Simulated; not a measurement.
**BaFe2S4: one candidate structure**

Where does BaFe2S4 go from the start given, structure listed in a database for this formula (I4/m, No. 87)?

Computed with an electronic-structure code (DFT PBEsol, scalar-relativistic, plane waves, PAW, unless a step's input says otherwise).

## 1. The structure to begin with

It takes space group I4/m (No. 87, tetragonal). The conventional cell has a = 7.651 Å, b = 7.651 Å, c = 5.086 Å, α = 90.00°, β = 90.00°, γ = 90.00°. Around Ba (site symmetry 4/m) lie 12 S at 3.30 to 3.57 Å. Fe (site symmetry -4) is surrounded by 4 S at 2.14 Å. S (site symmetry m) has 2 Fe at 2.14 Å as nearest neighbours.

As a file:

```xyz
7
Lattice="-3.8255 3.8255 2.5429 3.8255 -3.8255 2.5429 3.8255 3.8255 -2.5429" Properties=species:S:1:pos:R:3 pbc="T T T"
Ba    0.0000    0.0000    0.0000
Fe    3.8255    0.0000    1.2715
Fe    0.0000    3.8255    1.2715
S     2.3465    0.8719    2.5429
S    -0.8719    2.3465    2.5429
S     4.6974    1.4789    0.0000
S     1.4789    2.9535    0.0000
```

## 2. Probe: one point at the start

File input.yaml:

```yaml
crystal:
  lattice:
    - [-3.825469, 3.825469, 2.542929]
    - [3.825469, -3.825469, 2.542929]
    - [3.825469, 3.825469, -2.542929]
  atoms:
    - { symbol: Ba, position: [0.0, 0.0, 0.0] }
    - { symbol: Fe, position: [0.25, 0.75, 0.5], spin: 4.0 }
    - { symbol: Fe, position: [0.75, 0.25, 0.5], spin: 4.0 }
    - { symbol: S, position: [0.613964, 0.806698, 0.420662] }
    - { symbol: S, position: [0.806698, 0.386036, 0.192734] }
    - { symbol: S, position: [0.193302, 0.613964, 0.807266] }
    - { symbol: S, position: [0.386036, 0.193302, 0.579338] }
basis:
  ecutwfc: 420
kpoints:
  mp_grid: { grid: [4, 4, 4] }
hamiltonian:
  xc: pbesol
scf:
  occupations: { method: gaussian, width: 0.1 }
  lower_state_search: "off"
output:
  forces: true
  stress: true
  eigenvalues: true
  populations: true
magnetization:
  spin_polarized: true
```

Command:

```sh
$ dft run input.yaml --threads 1 --pin off --max-ram 2560MiB --backend cpu --events-out ev --progress --plain --runs-dir out
```

Log (excerpt; [...] marks lines left out):

```text
Warning: RAYON_NUM_THREADS=1 ignored (pool sized by the plan → 1); use --threads N
[...]
Pseudopotentials: kind: paw
Pseudopotential: Ba, paw, valence charge 10, recommended cutoff 420 eV (normal), Ba.paw
Pseudopotential: Fe, paw, valence charge 16, recommended cutoff 420 eV (normal), Fe.paw
Pseudopotential: S, paw, valence charge 6, recommended cutoff 420 eV (normal), S.paw
Functional definition: PBEsol
[...]
Crystal: 7 atoms, lattice volume = 148.855 Å³
Basis set: ecut = 420 eV, 2869 PW (Γ), exchange–correlation on 80×80×80 points (8 copies of the dense FFT grid, shifted against one another)
Bands: 45, of which v1, the nominal top of the filled ones, is band 33 counted from 1 (32 counted from 0)
[...]
  atom   5  S      0.17435327     0.33432140    -0.00000000
  atom   6  S     -0.17435327    -0.33432140    -0.00000000
  atom   7  S     -0.33432140     0.17435327    -0.00000000
[...]
--- Stress (GPa, compression-positive) ---
       -4.284642       0.000001       0.000000
       -0.000001      -4.284642       0.000000
        0.000000      -0.000000      -4.546326
  P = ⅓ Tr σ = -4.3719 GPa (-43.719 kbar)
--- Band table (eV; the first three rows and the last of 28) ---
[...]
--- Löwdin populations: 7 sites ---
  site symbol       q [e]    m [muB]
     0     Ba      8.3467     0.0129
     1     Fe     15.5912     0.6475
     2     Fe     15.5912     0.6475
     3      S      6.4048     0.0892
     4      S      6.4048     0.0892
     5      S      6.4048     0.0892
     6      S      6.4048     0.0892
  spilling = 0.012908 (of n_electrons = 66.000000)
```

It took 28 s on 1 thread of Intel Xeon Platinum 8259CL at 2.50GHz (Skylake/Cascade Lake), shared host; peak memory 0.57 GiB.

By site:

```tsv
atom	moment in the atom's sphere (μB)	Löwdin electrons
Ba1	0.02	8.35
Fe2	0.63	15.59
Fe3	0.63	15.59
S4	0.04	6.40
S5	0.04	6.40
S6	0.04	6.40
S7	0.04	6.40
```

The Löwdin counts miss 0.85 of the 66 electrons, which the atomic orbitals do not span, so they are no charges.

From the probe: pressure -4.4 GPa, largest force 0.38 eV/Å, gap on this mesh none (metal). With stress or forces this large, a rough relaxation on a coarse mesh goes ahead of the careful one.

## 3. Rough relaxation on the coarse mesh

Edit input.yaml of step 2 so:

```diff
@@ -7,4 +7,4 @@
     - { symbol: Ba, position: [0.0, 0.0, 0.0] }
-    - { symbol: Fe, position: [0.25, 0.75, 0.5], spin: 4.0 }
-    - { symbol: Fe, position: [0.75, 0.25, 0.5], spin: 4.0 }
+    - { symbol: Fe, position: [0.25, 0.75, 0.5], spin: 0.69 }
+    - { symbol: Fe, position: [0.75, 0.25, 0.5], spin: 0.69 }
     - { symbol: S, position: [0.613964, 0.806698, 0.420662] }
@@ -29 +29,6 @@
   spin_polarized: true
+relax:
+  adjacent_minimum: "off"
+  f_tol: 0.04
+  max_steps: 70
+  cell: { stress_tol: 0.4 }
```

Command:

```sh
$ dft run input.yaml --threads 1 --pin off --max-ram 2560MiB --backend cpu --events-out ev --progress --plain --runs-dir out
```

Log:

```text
Warning: RAYON_NUM_THREADS=1 ignored (pool sized by the plan → 1); use --threads N
Engine: dft, x86_64-unknown-linux-gnu
Pseudopotentials: kind: paw
Pseudopotential: Ba, paw, valence charge 10, recommended cutoff 420 eV (normal), Ba.paw
Pseudopotential: Fe, paw, valence charge 16, recommended cutoff 420 eV (normal), Fe.paw
Pseudopotential: S, paw, valence charge 6, recommended cutoff 420 eV (normal), S.paw
Functional definition: PBEsol
  exchange = pbesol_x
  correlation = pbesol_c
Crystal: 7 atoms, lattice volume = 148.855 Å³
Basis set: ecut = 420 eV, 2869 PW (Γ), exchange–correlation on 80×80×80 points (8 copies of the dense FFT grid, shifted against one another)
Bands: 41, of which v1, the nominal top of the filled ones, is band 33 counted from 1 (32 counted from 0)
Symmetry: 8 space group operations
Space group: I4/m (ITA 87), of the structure as read, at distance tolerance 5.3e-5 Å
Magnetic group: BNS 87.75 (UNI 735), of the structure as read, at distance tolerance 5.3e-5 Å
k-points: 14 of 64
Non-local potential: Ba, projectors of the file, l = 0: 3, l = 1: 2, l = 2: 2, l = 3: 2
Non-local potential: Fe, projectors of the file, l = 0: 3, l = 1: 2, l = 2: 3, l = 3: 1
Non-local potential: S, projectors of the file, l = 0: 2, l = 1: 2, l = 2: 2
PAW form: soft (Blöchl's): semilocal exchange-correlation on the pseudo side does not see the compensation charge
PAW frozen core: Ba, regenerated for the run's functional, and the local potential with it (the file was generated under x = pbe(κ = 0.804, μ = 0.2195149727645171), c = pbe(β = 0.06672455060314922))
PAW frozen core: Fe, regenerated for the run's functional, and the local potential with it (the file was generated under x = pbe(κ = 0.804, μ = 0.2195149727645171), c = pbe(β = 0.06672455060314922))
PAW frozen core: S, regenerated for the run's functional, and the local potential with it (the file was generated under x = pbe(κ = 0.804, μ = 0.2195149727645171), c = pbe(β = 0.06672455060314922))
PAW one-centre angular grid: Ba, 194 points (default); XC on 64 Gauss nodes
PAW one-centre angular grid: Fe, 590 points (default); XC on 64 Gauss nodes
PAW one-centre angular grid: S, 110 points (default); XC on 64 Gauss nodes
Initial density: superposition of atomic densities (chi_scale 0.1, normalization cell, long waves kept (reshape's long-wave potential 0.01 eV rms))
Starting moments: Σ|m| = 1.38 μB on 2 of 7 sites
Initial wavefunctions: pseudopotential atomic-orbital guess
Functional: x = pbesol(κ = 0.804, μ = 0.12345679012345678), c = pbesol(β = 0.046)
SCF iter   1: F=—  HF=-18308.735826 eV  |F-HF|=—  |Δ(HF+E_count)|=         —  Δρ=4.59e-2 (↑3.23e-2 ↓4.59e-2)  dr2=1.57e1  dr2_m=1.04e-1  M=1.070 μB ∫|m|=1.161 μB  β_m=0.30  ethr=3.10e-3  ⟨swp⟩=9.6  Hψ=5376  notcnv=0
preconditioner: auto → Kerker (q_TF=auto, 2.382 Å⁻¹)  [metal: Δε(μ)=0.014 eV  Ē_g=7.871 eV  σ=0.100 eV  W_gap=0.08  n_scr=36 (ndim 8)  ℏωp=21.1 eV  f_vac=0.000  D(μ)=6.14/eV (n_scr^D=54)]
spin=Collinear: Kerker preconditioning applied to the charge; magnetization (m = ρ↑ − ρ↓) channel mixes plain (no charge-response kernel on spin).
SCF iter   2: F=—  HF=-18307.730085 eV  |F-HF|=—  |Δ(HF+E_count)|=    1.01e0  Δρ=4.26e-2 (↑4.26e-2 ↓3.32e-2)  dr2=6.31e0  dr2_m=6.48e-2  M=1.087 μB ∫|m|=1.194 μB  β_m=0.30  ethr=3.10e-3  ⟨swp⟩=3.2  Hψ=2534  notcnv=0  defer=67
SCF iter   3: F=—  HF=-18307.065265 eV  |F-HF|=—  |Δ(HF+E_count)|=   6.65e-1  Δρ=1.44e-2 (↑1.44e-2 ↓1.30e-2)  dr2=1.82e0  dr2_m=4.20e-2  M=1.097 μB ∫|m|=1.202 μB  β_m=0.30  ethr=3.10e-3  ⟨swp⟩=2.6  Hψ=1949  notcnv=0  defer=76
SCF iter   4: F=—  HF=-18306.499471 eV  |F-HF|=—  |Δ(HF+E_count)|=   5.66e-1  Δρ=8.66e-3 (↑4.76e-3 ↓8.66e-3)  dr2=1.79e-1  dr2_m=2.14e-2  M=1.107 μB ∫|m|=1.222 μB  β_m=0.30  ethr=2.76e-3  ⟨swp⟩=3.1  Hψ=2011  notcnv=0  defer=76
SCF iter   5: F=—  HF=-18306.475006 eV  |F-HF|=—  |Δ(HF+E_count)|=   2.45e-2  Δρ=6.50e-3 (↑6.50e-3 ↓6.33e-3)  dr2=2.63e-1  dr2_m=1.21e-2  M=1.192 μB ∫|m|=1.300 μB  β_m=1.00  ethr=2.72e-4  ⟨swp⟩=2.5  Hψ=2039  notcnv=0  defer=73
SCF iter   6: F=—  HF=-18306.450428 eV  |F-HF|=—  |Δ(HF+E_count)|=   2.46e-2  Δρ=2.78e-3 (↑2.78e-3 ↓2.06e-3)  dr2=1.18e-2  dr2_m=3.39e-3  M=1.310 μB ∫|m|=1.420 μB  β_m=1.00  ethr=2.72e-4  ⟨swp⟩=2.9  Hψ=2011  notcnv=0  defer=73
SCF iter   7: F=—  HF=-18306.450642 eV  |F-HF|=—  |Δ(HF+E_count)|=   2.14e-4  Δρ=1.10e-3 (↑1.09e-3 ↓1.10e-3)  dr2=1.77e-3  dr2_m=1.10e-3  M=1.351 μB ∫|m|=1.467 μB  β_m=1.00  ethr=1.78e-5  ⟨swp⟩=2.4  Hψ=1817  notcnv=0  defer=73
SCF iter   8: F=—  HF=-18306.453473 eV  |F-HF|=—  |Δ(HF+E_count)|=   2.83e-3  Δρ=1.04e-3 (↑1.04e-3 ↓8.44e-4)  dr2=8.37e-4  dr2_m=9.48e-4  M=1.397 μB ∫|m|=1.514 μB  β_m=1.00  ethr=2.69e-6  ⟨swp⟩=2.3  Hψ=1615  notcnv=0  defer=73
SCF iter   9: F=—  HF=-18306.455833 eV  |F-HF|=—  |Δ(HF+E_count)|=   2.36e-3  Δρ=1.07e-3 (↑7.46e-4 ↓1.07e-3)  dr2=3.35e-4  dr2_m=1.08e-3  M=1.445 μB ∫|m|=1.563 μB  β_m=1.00  ethr=1.27e-6  ⟨swp⟩=2.0  Hψ=1559  notcnv=0  defer=73
SCF iter  10: F=—  HF=-18306.457670 eV  |F-HF|=—  |Δ(HF+E_count)|=   1.84e-3  Δρ=8.93e-4 (↑6.22e-4 ↓8.93e-4)  dr2=3.50e-4  dr2_m=7.48e-4  M=1.483 μB ∫|m|=1.603 μB  β_m=1.00  ethr=5.08e-7  ⟨swp⟩=2.1  Hψ=1554  notcnv=0  defer=73
SCF iter  11: F=—  HF=-18306.459122 eV  |F-HF|=—  |Δ(HF+E_count)|=   1.45e-3  Δρ=5.77e-4 (↑5.77e-4 ↓5.50e-4)  dr2=1.48e-5  dr2_m=4.29e-4  M=1.511 μB ∫|m|=1.633 μB  β_m=1.00  ethr=5.08e-7  ⟨swp⟩=2.2  Hψ=1641  notcnv=0  defer=73
SCF iter  12: F=—  HF=-18306.460402 eV  |F-HF|=—  |Δ(HF+E_count)|=   1.28e-3  Δρ=6.17e-4 (↑5.28e-4 ↓6.17e-4)  dr2=9.88e-5  dr2_m=4.27e-4  M=1.538 μB ∫|m|=1.663 μB  β_m=1.00  ethr=2.24e-8  ⟨swp⟩=2.6  Hψ=2046  notcnv=0  defer=73
SCF iter  13: F=—  HF=-18306.461318 eV  |F-HF|=—  |Δ(HF+E_count)|=   9.16e-4  Δρ=4.78e-4 (↑4.78e-4 ↓2.99e-4)  dr2=1.04e-4  dr2_m=1.96e-4  M=1.554 μB ∫|m|=1.683 μB  β_m=1.00  ethr=2.24e-8  ⟨swp⟩=2.7  Hψ=2182  notcnv=0  defer=73
SCF iter  14: F=—  HF=-18306.462115 eV  |F-HF|=—  |Δ(HF+E_count)|=   7.97e-4  Δρ=5.00e-4 (↑4.21e-4 ↓5.00e-4)  dr2=6.80e-5  dr2_m=2.72e-4  M=1.575 μB ∫|m|=1.705 μB  β_m=1.00  ethr=2.24e-8  ⟨swp⟩=2.4  Hψ=2035  notcnv=0  defer=73
SCF iter  15: F=—  HF=-18306.462628 eV  |F-HF|=—  |Δ(HF+E_count)|=   5.13e-4  Δρ=3.39e-4 (↑3.16e-4 ↓3.39e-4)  dr2=1.29e-5  dr2_m=1.42e-4  M=1.589 μB ∫|m|=1.722 μB  β_m=0.30  ethr=2.24e-8  ⟨swp⟩=2.0  Hψ=1962  notcnv=0  defer=73
Mixer restart at iter 15: flushing history
spin-set hold released at iteration 15 (site moments' squared step at or under half its running peak, from the soft ceiling on): the magnetisation degrees of freedom join the quasi-Newton model from the next iteration; the mixer history was flushed
SCF iter  16: F=—  HF=-18306.463245 eV  |F-HF|=—  |Δ(HF+E_count)|=   6.17e-4  Δρ=4.77e-4 (↑4.77e-4 ↓4.65e-4)  dr2=1.16e-5  dr2_m=2.98e-4  M=1.599 μB ∫|m|=1.733 μB  β_m=0.40  ethr=1.96e-8  ⟨swp⟩=2.0  Hψ=2011  notcnv=0  defer=73
SCF iter  17: F=—  HF=-18306.464159 eV  |F-HF|=—  |Δ(HF+E_count)|=   9.14e-4  Δρ=6.79e-4 (↑4.26e-4 ↓6.79e-4)  dr2=1.52e-4  dr2_m=4.10e-4  M=1.630 μB ∫|m|=1.770 μB  β_m=0.82  ethr=1.75e-8  ⟨swp⟩=3.0  Hψ=2292  notcnv=0  defer=73
SCF iter  18: F=—  HF=-18306.464767 eV  |F-HF|=—  |Δ(HF+E_count)|=   6.08e-4  Δρ=9.74e-4 (↑9.74e-4 ↓6.88e-4)  dr2=3.99e-3  dr2_m=3.16e-5  M=1.650 μB ∫|m|=1.798 μB  β_m=0.38  ethr=1.75e-8  ⟨swp⟩=3.2  Hψ=2689  notcnv=0  defer=73  recentre
SCF iter  19: F=—  HF=-18306.464340 eV  |F-HF|=—  |Δ(HF+E_count)|=   4.27e-4  Δρ=1.64e-4 (↑1.64e-4 ↓1.17e-4)  dr2=3.88e-6  dr2_m=2.64e-5  M=1.650 μB ∫|m|=1.796 μB  β_m=0.75  ethr=1.75e-8  ⟨swp⟩=3.0  Hψ=2521  notcnv=0  defer=73
SCF iter  20: F=—  HF=-18306.464421 eV  |F-HF|=—  |Δ(HF+E_count)|=   8.05e-5  Δρ=4.03e-5 (↑3.66e-5 ↓4.03e-5)  dr2=7.21e-7  dr2_m=1.77e-6  M=1.668 μB ∫|m|=1.819 μB  β_m=0.87  ethr=5.89e-9  ⟨swp⟩=3.0  Hψ=2431  notcnv=0  defer=73
SCF iter  21: F=—  HF=-18306.464421 eV  |F-HF|=—  |Δ(HF+E_count)|=   4.59e-7  Δρ=3.25e-5 (↑1.90e-5 ↓3.25e-5)  dr2=6.28e-7  dr2_m=7.51e-7  M=1.666 μB ∫|m|=1.817 μB  β_m=0.77  ethr=1.09e-9  ⟨swp⟩=2.0  Hψ=2004  notcnv=0  defer=73
SCF iter  22: F=—  HF=-18306.464421 eV  |F-HF|=—  |Δ(HF+E_count)|=   1.10e-7  Δρ=1.75e-5 (↑8.37e-6 ↓1.75e-5)  dr2=2.37e-7  dr2_m=2.04e-7  M=1.666 μB ∫|m|=1.817 μB  β_m=0.83  ethr=9.51e-10  ⟨swp⟩=1.9  Hψ=1239  notcnv=0  defer=73
iter 23 did not close the SCF: its close was put off for a magnetic moment that had not settled (scf_convergence_deferred on its scf_iter line)
SCF iter  23: F=-18306.464421 eV  HF=-18306.464421 eV  |F-HF|=1.79e-8  |Δ(HF+E_count)|=   4.85e-8  Δρ=3.89e-6 (↑1.88e-6 ↓3.89e-6)  dr2=2.30e-8  dr2_m=9.09e-9  M=1.667 μB ∫|m|=1.818 μB  β_m=0.92  ethr=1.52e-10  ⟨swp⟩=10.8  Hψ=6063  notcnv=0
SCF iter  24: F=-18306.464421 eV  HF=-18306.464421 eV  |F-HF|=3.94e-9  |Δ(HF+E_count)|=  3.57e-10  Δρ=9.74e-7 (↑4.82e-7 ↓9.74e-7)  dr2=4.48e-9  dr2_m=1.25e-10  M=1.667 μB ∫|m|=1.818 μB  ethr=3.49e-11  ⟨swp⟩=2.0  Hψ=3108  notcnv=0
SCF 1 converged in 24 iterations: F = -18306.464421 eV  dr2 = 4.48e-9
relax step   1: F+E_penalty+E_count = -18306.46442067 eV  Δ(F+E_penalty+E_count) = +0.000e0 eV  max|allowed force component| = 3.343e-1 eV/Å  Δτ_max = 0.0000 Å  P = -4.372 GPa  Ω = 148.855 Å³  (24 SCF iters, dr2 threshold 1.00e-7 eV, accepted)
[... 41 lines left out ...]
relax step   2: F+E_penalty+E_count = -18306.61569911 eV  Δ(F+E_penalty+E_count) = -1.513e-1 eV  max|allowed force component| = 3.312e-1 eV/Å  Δτ_max = 0.0628 Å  P = -1.244 GPa  Ω = 135.298 Å³  energy of the carried Pulay correction = +2.149e-3 eV  (28 SCF iters, dr2 threshold 7.00e-7 eV, accepted)
[... 15 lines left out ...]
relax step   3: F+E_penalty+E_count = -18306.61082652 eV  Δ(F+E_penalty+E_count) = +4.873e-3 eV  max|allowed force component| = 5.589e-1 eV/Å  Δτ_max = 0.0543 Å  P = +2.111 GPa  Ω = 134.414 Å³  energy of the carried Pulay correction = +2.297e-3 eV  (8 SCF iters, dr2 threshold 7.00e-7 eV, rejected (line search))
[... 20 lines left out ...]
relax step   4: F+E_penalty+E_count = -18306.64192656 eV  Δ(F+E_penalty+E_count) = -2.623e-2 eV  max|allowed force component| = 8.499e-2 eV/Å  Δτ_max = 0.0269 Å  P = -0.124 GPa  Ω = 135.058 Å³  energy of the carried Pulay correction = +2.189e-3 eV  (11 SCF iters, accepted)
[... 12 lines left out ...]
relax step   5: F+E_penalty+E_count = -18306.64409394 eV  Δ(F+E_penalty+E_count) = -2.167e-3 eV  max|allowed force component| = 3.654e-2 eV/Å  Δτ_max = 0.0271 Å  P = -0.077 GPa  Ω = 135.023 Å³  energy of the carried Pulay correction = +2.195e-3 eV  (6 SCF iters, dr2 threshold 4.51e-7 eV, accepted)
[... 13 lines left out ...]
relax step   6: F+E_penalty+E_count = -18306.64251604 eV  Δ(F+E_penalty+E_count) = +1.578e-3 eV  max|allowed force component| = 3.578e-2 eV/Å  Δτ_max = 0.0000 Å  P = -0.082 GPa  Ω = 135.023 Å³  stress off target by 1.79e-1 GPa  SCF on the basis re-selected at this cell (its energy is not comparable with the rows above)  (6 SCF iters)
basis re-selected at this cell: Δ(F+E_penalty+E_count) = +1.578e-3 eV, ΔP = -0.006 GPa vs the last step (what re-selecting the basis moved, of the pressure what is left beyond the Pulay correction that the steps carried, after the strain that the cell walked since its last selection, with what the two solves' SCF thresholds leave and, on support functions, any second-order correction that the steps lacked; it is no measure of the basis error at this ecutwfc). This SCF's stress stands 1.79e-1 GPa from its target on what of the cell is left free (relax.cell.stress_tol is 4.00e-1 GPa) and its largest allowed force component is 3.58e-2 eV/Å (relax.f_tol is 4.00e-2 eV/Å): within both
SCF converged after 6 iterations
Magnetization: -0.0000 μB (33.0000 up, 33.0000 down)
Absolute magnetization: 0.0000 μB (∫|ρ↑−ρ↓|, with the PAW one-centre terms)
Spin contamination: 0.0000 ħ² per cell (⟨S²⟩ above its minimum at these occupations)
Per-site moments (μB) at R_I (Å): [(-1.818209978985425e-8, 1.327582962094992), (-2.0441868274417764e-6, 0.8669653139578058), (-2.0441868273484825e-6, 0.8669653139578058), (1.4110028441326902e-8, 0.8669653139578058), (1.4110028357424325e-8, 0.8669653139578058), (1.4110028306929736e-8, 0.866965313957806), (1.4110028443755718e-8, 0.866965313957806)]
Free energy (F): -18306.642516 eV
Harris-Foulkes:  -18306.642516 eV  (|F-HF|=1.46e-9)
Internal energy: -18306.627269 eV  (E = F + TS)
E sigma→0 (E₀):  -18306.634892 eV
Entropy (-TS):   -0.015248 eV (-2.178 meV/atom)
Fermi energy:    9.736222 eV
--- Per-component energies (eV) ---
  E_band       = -690.030125
  E_kinetic    = 1312.411539
  E_local      = -8460.873469  (includes V_loc(G=0)·N_el)
  E_nonlocal   = 604.768182
  E_hartree    = 3647.089100
  E_xc         = -790.136599
  E_vxc        = -794.097060  (∫ρ·V_xc dr)
  E_paw        = -10143.331279  (= ΣΔE_a)
  E_vpaw       = -646.423825  (= ΣTr[D̂ρ^β])
  E_aug_tail   = 0.001774  (compensation charges beyond the density's cutoff)
  E_ewald      = -4477.314151
  E_core_change = 0.757634  (= ΣΔE_core)
  E_smearing   = -0.015248  (= −TS)
  E_closure    = 0.000000  (closes the sum)
  Σ components = -18306.642516   (vs F -18306.642516, Δ=0.00e0)
--- Forces (eV/Å), atoms counted from 1 ---
  atom   1  Ba    -0.00000000     0.00000000     0.00000000
  atom   2  Fe     0.00000000     0.00000000    -0.00000000
  atom   3  Fe    -0.00000000     0.00000000     0.00000000
  atom   4  S      0.03578467     0.00756657    -0.00000000
  atom   5  S     -0.00756657     0.03578467     0.00000000
  atom   6  S      0.00756657    -0.03578467    -0.00000000
  atom   7  S     -0.03578467    -0.00756657     0.00000000
  max |Σ_I F_I| component: 6.94e-18 eV/Å
--- Stress (GPa, compression-positive) ---
       -0.179012       0.000000       0.000000
       -0.000000      -0.179012       0.000000
        0.000000       0.000000       0.110856
  P = ⅓ Tr σ = -0.0824 GPa (-0.824 kbar)
--- Band table (eV; the first three rows and the last of 28) ---
  k-point 0 ↑: bands = ["-77.2502", "-77.2187", "-43.7338", "-43.4562", "-43.4343", "-43.4343", "-43.4021", "-43.4021", "-17.6972", "-4.7752", "-3.3701", "-3.3701", "-3.1087", "-2.9192", "-2.6183", "-2.6183", "3.6875", "4.3425", "5.0755", "5.4270", "5.4270", "5.5247", "5.5247", "5.9482", "6.0093", "6.2999", "6.2999", "6.7784", "8.1290", "8.3024", "8.3058", "9.0043", "9.0043", "10.0420", "10.6790", "10.9549", "10.9549", "11.6218", "13.9904", "14.4763", "14.6701"]
[... 3 lines left out ...]
--- Relaxed structure (5 steps of the walk, 4 accepted, 1 SCFs on fresh bases) ---
  F+E_penalty+E_count = -18306.64251604 eV   max|allowed force component| = 3.578e-2 eV/Å   (the final SCF, on the basis selected at the relaxed cell)
  cell:  # Å, volume = 135.0226 Å³
    - [-3.676983206917962, 3.676983206917962, 2.496681822385585]
    - [3.676983206917962, -3.676983206917962, 2.496681822385585]
    - [3.676983206917962, 3.676983206917962, -2.496681822385585]
  atoms:
    - { symbol: Ba, position: [-1.2956196452004195e-19, -2.4292868347507656e-19, -3.724906479951185e-19] }
    - { symbol: Fe, position: [0.24999999999999997, 0.7499999999999999, 0.4999999999999999] }
    - { symbol: Fe, position: [0.7499999999999999, 0.24999999999999997, 0.4999999999999999] }
    - { symbol: S, position: [0.6113361024194429, 0.7988326061711462, 0.4101687085905892] }
    - { symbol: S, position: [0.7988326061711462, 0.38866389758055686, 0.18749650375170315] }
    - { symbol: S, position: [0.2011673938288538, 0.6113361024194429, 0.8125034962482967] }
    - { symbol: S, position: [0.38866389758055686, 0.20116739382885376, 0.5898312914094106] }
--- Löwdin populations: 7 sites ---
  site symbol       q [e]    m [muB]
     0     Ba      8.3396    -0.0000
     1     Fe     15.6537    -0.0000
     2     Fe     15.6537    -0.0000
     3      S      6.3559    -0.0000
     4      S      6.3559    -0.0000
     5      S      6.3559    -0.0000
     6      S      6.3559    -0.0000
  spilling = 0.014081 (of n_electrons = 66.000000)
```

It took 2.4 min on 1 thread of Intel Xeon Platinum 8259CL at 2.50GHz (Skylake/Cascade Lake), shared host; peak memory 0.58 GiB.

Relaxation path:

| step | energy from step 1 (eV/cell) | largest force component (eV/Å) | pressure (GPa) | volume (Å³) |
| --- | --- | --- | --- | --- |
| 1 | 0.0000 | 0.3343 | -4.37 | 148.86 |
| 2 | -0.1513 | 0.3312 | -1.24 | 135.30 |
| 3 | -0.1464 | 0.5589 | 2.11 | 134.41 |
| 4 | -0.1775 | 0.0850 | -0.12 | 135.06 |
| 5 | -0.1797 | 0.0365 | -0.08 | 135.02 |
| 6 | -0.1781 | 0.0358 | -0.08 | 135.02 |

Step 1 is the start. Step 6 repeats the geometry before it on a plane-wave basis chosen anew for that cell, so its energy need not be comparable with the rows above. Step 3 was tried and not accepted.

Lengths and angles in the start's conventional setting:

|  | before | after | change |
| --- | --- | --- | --- |
| a (Å) | 7.651 | 7.354 | -3.9 % |
| b (Å) | 7.651 | 7.354 | -3.9 % |
| c (Å) | 5.086 | 4.993 | -1.8 % |
| volume (Å³/atom) | 21.27 | 19.29 | -9.3 % |
| shortest distance (Å) | 2.136 | 2.102 | -1.6 % |
| space group (0.01 Å) | I4/m | I4/m | same |

Forces and stress were held to the start's 8 operations: a distortion of lower symmetry was not tested.

By site:

```tsv
atom	Löwdin electrons
Ba1	8.34
Fe2	15.65
Fe3	15.65
S4	6.36
S5	6.36
S6	6.36
S7	6.36
```

The Löwdin counts miss 0.93 of the 66 electrons, which the atomic orbitals do not span, so they are no charges.

[end of part 1 of 2]
